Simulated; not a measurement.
# HfPbO3: structure and electronic properties

One table from this session's results is given with a row withheld; the runs are named, their logs left out.

Computed with an electronic-structure code (DFT r2SCAN, scalar-relativistic, plane waves, PAW, unless a step's input says otherwise).

## The structure to begin with

The structure is cubic, space group Pm-3m (No. 221). Conventional cell: a = 4.155 Å, b = 4.155 Å, c = 4.155 Å, α = 90.00°, β = 90.00°, γ = 90.00°. Hf (site symmetry m-3m) is surrounded by 6 O at 2.08 Å. Pb (site symmetry m-3m) has 12 O at 2.94 Å as nearest neighbours. O (site symmetry 4/mmm) is surrounded by 2 Hf at 2.08 Å and 4 Pb at 2.94 Å.

As a file:

```
Hf Pb O
1.0
     4.15548    0.00000    0.00000
     0.00000    4.15548    0.00000
     0.00000    0.00000    4.15548
Hf Pb O
1 1 3
Direct
  0.50000 0.50000 0.50000
  0.00000 0.00000 0.00000
  0.00000 0.50000 0.50000
  0.50000 0.00000 0.50000
  0.50000 0.50000 0.00000
```

The structure comes from the Materials Project (structure only).

Set-up of the first run:

(A quick probe on a coarse mesh, which set the mesh and smearing, is not shown.)

Input file input.yaml:

```yaml
crystal:
  lattice:
    - [4.155481, 0.0, 0.0]
    - [0.0, 4.155481, 0.0]
    - [0.0, 0.0, 4.155481]
  atoms:
    - { symbol: Hf, position: [0.5, 0.5, 0.5] }
    - { symbol: Pb, position: [0.0, 0.0, 0.0] }
    - { symbol: O, position: [0.0, 0.5, 0.5] }
    - { symbol: O, position: [0.5, 0.0, 0.5] }
    - { symbol: O, position: [0.5, 0.5, 0.0] }
basis:
  ecutwfc: 500
kpoints:
  mp_grid: { grid: [6, 6, 6] }
hamiltonian:
  xc: r2scan
scf:
  occupations: { method: gaussian, width: 0.02 }
output:
  forces: true
  stress: true
  eigenvalues: true
  write_density: true
  write_potential: true
  elf: true
  volumetric_format: npy
relax:
  adjacent_minimum: "off"
  f_tol: 0.005
  max_steps: 80
  cell: { stress_tol: 0.05 }
```

The run is started by

```console
> dft run input.yaml --threads 2 --pin off --max-ram 5120MiB --backend cpu --events-out ev --progress --plain --runs-dir out
```

Among the steps run: Relaxing cell and atoms; Electronic structure at the relaxed geometry; Band edges anywhere in the zone; Eigenvalues a small step from each edge; Point at V/V0 = 0.97; Point at V/V0 = 1.03; The cell scaled to 0.94 of its volume; Volume × 1.06.

One of the session's tables, all rows but one given; the rest of the session is left out.

```
volume (Å³/atom)  energy above the lowest point (meV/atom)  pressure (GPa)  gap on the mesh (eV)
          13.266                                      31.4           12.59                  2.94
          13.689                                       7.4            5.77                  2.93
          14.113                                       0.0           -0.04                  2.91
          14.536                                         ?               ?                     ?
          14.960                                      25.7           -9.21                  2.74
```

Estimate the missing values for volume (Å³/atom) = 14.536.

Worked estimate for «energy above the lowest point (meV/atom)». A straight line through the neighbours (14.113, 0.0) and (14.960, 25.7) gives 0.0 + (25.7 − 0.0) × (14.536 − 14.113) / (14.960 − 14.113) = 12.8; a parabola fitted to 3 rows on both sides gives 6.1.

The run gave: energy above the lowest point (meV/atom): 6.8; pressure (GPa): -4.99; gap on the mesh (eV): 2.84. In «energy above the lowest point (meV/atom)» the line misses by +6.0 and the parabola by -0.7.

Cost: 9 of the runs behind this (inputs of 5 atoms) took 2.7 to 29 s of wall time each (median 4.9 s), on 2 threads of Arm Neoverse V1. Among them: r2SCAN single point (6 runs), 2.7 to 29 s each; r2SCAN cell relaxation, 19 s. The times give a sense of scale, and aren't a controlled comparison. The hosts were shared, and the program was a development build.
